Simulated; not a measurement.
# SrAlGeH: a line through a two-coordinate scan, part 2 of 2

How does the energy of SrAlGeH (P3m1, No. 156; 4 atoms in the cell) vary with lattice constant a (and b), at lattice constant c = 4.565 Å?

DFT LDA, scalar-relativistic, plane waves, PAW. The steps go on from the part before.

## 7. Grid point (4.190 Å, 4.565 Å)

The input, input.yaml:

```yaml
crystal:
  lattice:
    - [4.1899082226, 0.0, 0.0]
    - [-2.0949541113, 3.6285669603, 0.0]
    - [0.0, 0.0, 4.5651]
  atoms:
    - { symbol: Sr, position: [0.3333333333, 0.6666666667, 0.0065853268] }
    - { symbol: Al, position: [0.0, 0.0, 0.4636708828] }
    - { symbol: Ge, position: [0.6666666667, 0.3333333333, 0.562602503] }
    - { symbol: H, position: [0.0, 0.0, 0.0963392873] }
basis:
  ecutwfc: 520.0
kpoints:
  mp_grid: { grid: [9, 9, 8] }
hamiltonian:
  xc: lda
  pseudopotentials: { kind: paw }
scf:
  occupations: { method: gaussian, width: 0.05 }
output:
  forces: true
  stress: true
  eigenvalues: true
```

Run with:

```sh
$ dft run input.yaml --threads 1 --pin off --max-ram 2048MiB --backend cpu --events-out ev --progress --plain --runs-dir out
```

What it wrote, cut to the lines that bear on the results:

```text
[...]
SCF converged after 6 iterations
Free energy (F): -8190.827998 eV
[...]
E sigma→0 (E₀):  -8190.827998 eV
Fermi energy:    8.912632 eV
[...]
--- Forces (eV/Å), atoms counted from 1 ---
  atom   1  Sr     0.00000000    -0.00000000     0.03158120
  atom   2  Al     0.00000000    -0.00000000     0.40780942
  atom   3  Ge     0.00000000     0.00000000    -0.02893685
  atom   4  H     -0.00000000     0.00000000    -0.41045298
[...]
--- Stress (GPa, compression-positive) ---
        1.098418       0.000000      -0.000000
        0.000000       1.098418       0.000000
       -0.000000       0.000000       4.366537
  P = ⅓ Tr σ = 2.1878 GPa (21.878 kbar)
--- Band table (eV; the first three rows and the last of 81) ---
  k-point 0: bands = ["-26.1618", "-15.1908", "-15.1908", "-15.1326", "-15.1326", "-15.1263", "-8.3680", "-8.1704", "-8.1704", "-1.7659", "3.9642", "7.3515", "7.5899", "7.5899", "9.7800", "11.6647", "11.6647", "13.1080"]
[...]
```

Wall time 27 s (1 thread of Arm Neoverse N1, shared host); peak memory 0.43 GiB.

That is 9 meV/atom from the zero.

## 8. Changing settings: symmetry.detect false, ecutwfc left out

Edit input.yaml of step 7 so:

```diff
@@ -10,4 +10,3 @@
     - { symbol: H, position: [0.0, 0.0, 0.0963392873] }
-basis:
-  ecutwfc: 520.0
+  symmetry: { detect: false }
 kpoints:
@@ -21,3 +20,3 @@
   forces: true
+  eigenvalues: true
   stress: true
-  eigenvalues: true
```

Run with:

```sh
$ dft run input.yaml --threads 1 --pin off --max-ram 2048MiB --backend cpu --events-out ev --progress --plain --runs-dir out
```

What it wrote, cut to the lines that bear on the results:

```text
Warning: RAYON_NUM_THREADS=1 ignored (pool sized by the plan → 1); use --threads N
[...]
Pseudopotentials: kind: paw
Pseudopotential: Sr, paw, valence charge 10, recommended cutoff 420 eV (normal), Sr.paw
Pseudopotential: Al, paw, valence charge 3, recommended cutoff 420 eV (normal), Al.paw
Pseudopotential: Ge, paw, valence charge 14, recommended cutoff 420 eV (normal), Ge.paw
Pseudopotential: H, paw, valence charge 1, recommended cutoff 420 eV (normal), H.paw
Functional definition: SPW92
[...]
Crystal: 4 atoms, lattice volume = 69.405 Å³
Basis set: ecut = 420 eV, 1341 PW (Γ)
Bands: 18, of which v1, the nominal top of the filled ones, is band 14 counted from 1 (13 counted from 0)
Symmetry: 1 space group operations
k-points: 325 of 648 (time reversal used)
[...]
SCF iter   1: F=—  HF=-8190.832038 eV  |F-HF|=—  |Δ(HF+E_count)|=         —  Δρ=6.85e-3  dr2=2.10e-2  ethr=1.77e-3  ⟨swp⟩=7.2  Hψ=36059  notcnv=0
[...]
SCF iter   7: F=-8190.824785 eV  HF=-8190.824785 eV  |F-HF|=2.38e-9  |Δ(HF+E_count)|=   1.11e-8  Δρ=3.19e-6  dr2=5.24e-9  ethr=3.57e-10  ⟨swp⟩=5.0  Hψ=21996  notcnv=0
[...]
SCF converged after 7 iterations
Free energy (F): -8190.824785 eV
[...]
E sigma→0 (E₀):  -8190.824785 eV
Fermi energy:    8.912960 eV
[...]
--- Forces (eV/Å), atoms counted from 1 ---
  atom   1  Sr    -0.00000013    -0.00000007     0.03130460
  atom   2  Al    -0.00000003     0.00000008     0.40816070
  atom   3  Ge    -0.00000006    -0.00000001    -0.02871009
  atom   4  H      0.00000003     0.00000006    -0.41077686
[...]
--- Stress (GPa, compression-positive) ---
        1.102205       0.000002      -0.000000
        0.000002       1.102207       0.000000
       -0.000000       0.000000       4.368909
  P = ⅓ Tr σ = 2.1911 GPa (21.911 kbar)
--- Band table (eV; the first three rows and the last of 325) ---
  k-point 0: bands = ["-26.1610", "-15.1851", "-15.1851", "-15.1268", "-15.1268", "-15.1206", "-8.3673", "-8.1697", "-8.1697", "-1.7659", "3.9643", "7.3517", "7.5901", "7.5901", "9.7803", "11.6652", "11.6652", "13.1084"]
[...]
```

Run time: 83 s. Hardware: 1 thread of Arm Neoverse N1, shared host; peak memory 0.64 GiB.

| run | ending | energy change | pressure (GPa) | gap (eV) | force (eV/Å) | cycles | time |
| --- | --- | --- | --- | --- | --- | --- | --- |
| step 7 | converged | 0 | 2.2 | 0.47 | 0.41 | 6 | 27 s |
| variant | converged | +0.8 meV/atom | 2.2 | 0.47 | 0.41 | 7 | 83 s |

Changing the use of symmetry and cutoff moves the energy by +0.8 meV/atom. Cost: 7 SCF cycles against 6, 83 s against 27 s.

## 9. Grid point (4.232 Å, 4.565 Å)

Edit input.yaml of step 7 so:

```diff
@@ -2,4 +2,4 @@
   lattice:
-    - [4.1899082226, 0.0, 0.0]
-    - [-2.0949541113, 3.6285669603, 0.0]
+    - [4.2318, 0.0, 0.0]
+    - [-2.1159, 3.6648463037, 0.0]
     - [0.0, 0.0, 4.5651]
```

Run with:

```sh
$ dft run input.yaml --threads 1 --pin off --max-ram 2048MiB --backend cpu --events-out ev --progress --plain --runs-dir out
```

What it wrote, cut to the lines that bear on the results:

```text
Warning: RAYON_NUM_THREADS=1 ignored (pool sized by the plan → 1); use --threads N
[...]
Pseudopotentials: kind: paw
Pseudopotential: Sr, paw, valence charge 10, recommended cutoff 420 eV (normal), Sr.paw
Pseudopotential: Al, paw, valence charge 3, recommended cutoff 420 eV (normal), Al.paw
Pseudopotential: Ge, paw, valence charge 14, recommended cutoff 420 eV (normal), Ge.paw
Pseudopotential: H, paw, valence charge 1, recommended cutoff 420 eV (normal), H.paw
Functional definition: SPW92
[...]
Crystal: 4 atoms, lattice volume = 70.800 Å³
Basis set: ecut = 520 eV, 1907 PW (Γ)
Bands: 18, of which v1, the nominal top of the filled ones, is band 14 counted from 1 (13 counted from 0)
Symmetry: 6 space group operations
Space group: P3m1 (ITA 156), of the structure as read, at distance tolerance 4.1e-5 Å
k-points: 81 of 648 (time reversal used)
[...]
SCF iter   7: F=-8190.828577 eV  HF=-8190.828577 eV  |F-HF|=2.24e-9  |Δ(HF+E_count)|=   5.50e-8  Δρ=2.20e-6  dr2=3.22e-9  ethr=1.73e-10  ⟨swp⟩=4.1  Hψ=5181  notcnv=0
[...]
SCF converged after 7 iterations
Free energy (F): -8190.828577 eV
[...]
E sigma→0 (E₀):  -8190.828577 eV
Fermi energy:    8.670934 eV
[...]
--- Forces (eV/Å), atoms counted from 1 ---
  atom   1  Sr     0.00000000     0.00000000     0.01922627
  atom   2  Al     0.00000000     0.00000000     0.43176279
  atom   3  Ge    -0.00000000    -0.00000000    -0.03595200
  atom   4  H      0.00000000    -0.00000000    -0.41503622
[...]
--- Stress (GPa, compression-positive) ---
       -0.925345      -0.000000      -0.000000
       -0.000000      -0.925345      -0.000000
       -0.000000      -0.000000       3.729891
  P = ⅓ Tr σ = 0.6264 GPa (6.264 kbar)
--- Band table (eV; the first three rows and the last of 81) ---
  k-point 0: bands = ["-26.4301", "-15.4148", "-15.4148", "-15.3574", "-15.3574", "-15.3501", "-8.6213", "-8.4393", "-8.4393", "-1.8827", "3.7706", "7.2020", "7.3515", "7.3515", "9.4498", "11.3782", "11.3782", "12.8459"]
[...]
```

Wall time 29 s (1 thread of Arm Neoverse N1, shared host); peak memory 0.43 GiB.

On the map this point reads 9 meV/atom.

## 10. Point (4.274 Å, 4.565 Å)

Edit input.yaml of step 9 so:

```diff
@@ -2,4 +2,4 @@
   lattice:
-    - [4.2318, 0.0, 0.0]
-    - [-2.1159, 3.6648463037, 0.0]
+    - [4.2737, 0.0, 0.0]
+    - [-2.13685, 3.7011327682, 0.0]
     - [0.0, 0.0, 4.5651]
```

Run with:

```sh
$ dft run input.yaml --threads 1 --pin off --max-ram 2048MiB --backend cpu --events-out ev --progress --plain --runs-dir out
```

What it wrote, cut to the lines that bear on the results:

```text
Warning: RAYON_NUM_THREADS=1 ignored (pool sized by the plan → 1); use --threads N
[...]
Pseudopotentials: kind: paw
Pseudopotential: Sr, paw, valence charge 10, recommended cutoff 420 eV (normal), Sr.paw
Pseudopotential: Al, paw, valence charge 3, recommended cutoff 420 eV (normal), Al.paw
Pseudopotential: Ge, paw, valence charge 14, recommended cutoff 420 eV (normal), Ge.paw
Pseudopotential: H, paw, valence charge 1, recommended cutoff 420 eV (normal), H.paw
Functional definition: SPW92
[...]
Crystal: 4 atoms, lattice volume = 72.209 Å³
Basis set: ecut = 520 eV, 1907 PW (Γ)
Bands: 18, of which v1, the nominal top of the filled ones, is band 14 counted from 1 (13 counted from 0)
Symmetry: 6 space group operations
Space group: P3m1 (ITA 156), of the structure as read, at distance tolerance 4.2e-5 Å
k-points: 81 of 648 (time reversal used)
[...]
SCF iter   6: F=-8190.812298 eV  HF=-8190.812298 eV  |F-HF|=5.15e-9  |Δ(HF+E_count)|=   5.31e-8  Δρ=4.47e-6  dr2=1.00e-8  ethr=3.57e-10  ⟨swp⟩=6.8  Hψ=7776  notcnv=0
[...]
SCF converged after 6 iterations
Free energy (F): -8190.812298 eV
[...]
E sigma→0 (E₀):  -8190.812298 eV
Fermi energy:    8.431300 eV
[...]
--- Forces (eV/Å), atoms counted from 1 ---
  atom   1  Sr    -0.00000000     0.00000000     0.00696057
  atom   2  Al     0.00000000     0.00000000     0.45111208
  atom   3  Ge     0.00000000    -0.00000000    -0.03985207
  atom   4  H     -0.00000000    -0.00000000    -0.41822220
[...]
--- Stress (GPa, compression-positive) ---
       -2.740919       0.000000       0.000000
        0.000000      -2.740919       0.000000
        0.000000       0.000000       3.146730
  P = ⅓ Tr σ = -0.7784 GPa (-7.784 kbar)
--- Band table (eV; the first three rows and the last of 81) ---
  k-point 0: bands = ["-26.6936", "-15.6343", "-15.6343", "-15.5775", "-15.5775", "-15.5692", "-8.8704", "-8.7028", "-8.7028", "-1.9956", "3.5796", "7.0581", "7.1216", "7.1216", "9.1305", "11.0987", "11.0987", "12.5913"]
[...]
```

Run time: 26 s. Hardware: 1 thread of Arm Neoverse N1, shared host; peak memory 0.43 GiB.

That is 13 meV/atom from the zero.

## 11. The run at (4.316 Å, 4.565 Å)

Edit input.yaml of step 10 so:

```diff
@@ -2,4 +2,4 @@
   lattice:
-    - [4.2737, 0.0, 0.0]
-    - [-2.13685, 3.7011327682, 0.0]
+    - [4.3156, 0.0, 0.0]
+    - [-2.1578, 3.7374192326, 0.0]
     - [0.0, 0.0, 4.5651]
```

Run with:

```sh
$ dft run input.yaml --threads 1 --pin off --max-ram 2048MiB --backend cpu --events-out ev --progress --plain --runs-dir out
```

What it wrote, cut to the lines that bear on the results:

```text
[...]
SCF converged after 7 iterations
Free energy (F): -8190.780599 eV
[...]
E sigma→0 (E₀):  -8190.780599 eV
Fermi energy:    8.193401 eV
[...]
--- Forces (eV/Å), atoms counted from 1 ---
  atom   1  Sr     0.00000000    -0.00000000    -0.00519610
  atom   2  Al     0.00000000    -0.00000000     0.46650057
  atom   3  Ge    -0.00000000     0.00000000    -0.04118535
  atom   4  H     -0.00000000     0.00000000    -0.42011922
[...]
--- Stress (GPa, compression-positive) ---
       -4.364450      -0.000000       0.000000
       -0.000000      -4.364450       0.000000
        0.000000       0.000000       2.612613
  P = ⅓ Tr σ = -2.0388 GPa (-20.388 kbar)
--- Band table (eV; the first three rows and the last of 81) ---
  k-point 0: bands = ["-26.9519", "-15.8486", "-15.8486", "-15.7923", "-15.7923", "-15.7830", "-9.1150", "-8.9605", "-8.9605", "-2.1047", "3.3909", "6.8997", "6.8997", "6.9195", "8.8221", "10.8263", "10.8263", "12.3440"]
[...]
```

Run time: 28 s. Hardware: 1 thread of Arm Neoverse N1, shared host; peak memory 0.39 GiB.

That is 21 meV/atom from the zero.

## 12. Results

This closing draws on all 2 parts.

| lattice constant a (and b) (Å) | step | energy (meV/atom) | slope (meV/atom per Å) | pressure (GPa) | band gap on the k-mesh (eV) | largest force on an atom (eV/Å) |
| --- | --- | --- | --- | --- | --- | --- |
| 4.064 | 3 | 39 | −431 | 8.0 | 0.551 | 0.386 |
| 4.106 | 4 | 24 | −296 | 5.8 | 0.524 | 0.396 |
| 4.148 | 6 | 14 | −171 | 3.9 | 0.494 | 0.404 |
| 4.190 | 7 | 9 | −57 | 2.2 | 0.467 | 0.410 |
| 4.232 | 9 | 9 | 48 | 0.6 | 0.444 | 0.432 |
| 4.274 | 10 | 13 | 145 | −0.8 | 0.427 | 0.451 |
| 4.316 | 11 | 21 | 232 | −2.0 | 0.415 | 0.467 |

Energies count from the relaxed crystal. Slopes come from the forces (and the stress, where the cell changes), not from differences of energies.

| run | outcome |
| --- | --- |
| step 5, run with mp_grid.grid [14, 14, 12], dr2_threshold 1.0e-11, ecutwfc left out (against step 4) | +0.7 meV/atom; the gap on the mesh goes from 0.52 to 0.49 eV |
| step 8, run with symmetry.detect false, ecutwfc left out (against step 7) | +0.8 meV/atom |

**Reading.** The lowest point of the line is at 4.232 Å, 9 meV/atom from the zero. A fit to energies and slopes at the lowest point and its two neighbours puts the minimum at 4.2121 Å, with a curvature of about 2500 meV/atom per Å². The highest point computed, at 4.064 Å, lies 30 meV/atom above the lowest. This is one cut through a surface in two coordinates; the map's lowest point lies off it. A rigid map gives upper bounds: relaxing the other coordinates can only lower a point.

The gaps are Kohn-Sham values of a semilocal functional, not quasiparticle or optical gaps. Such gaps usually fall short of the measured ones.
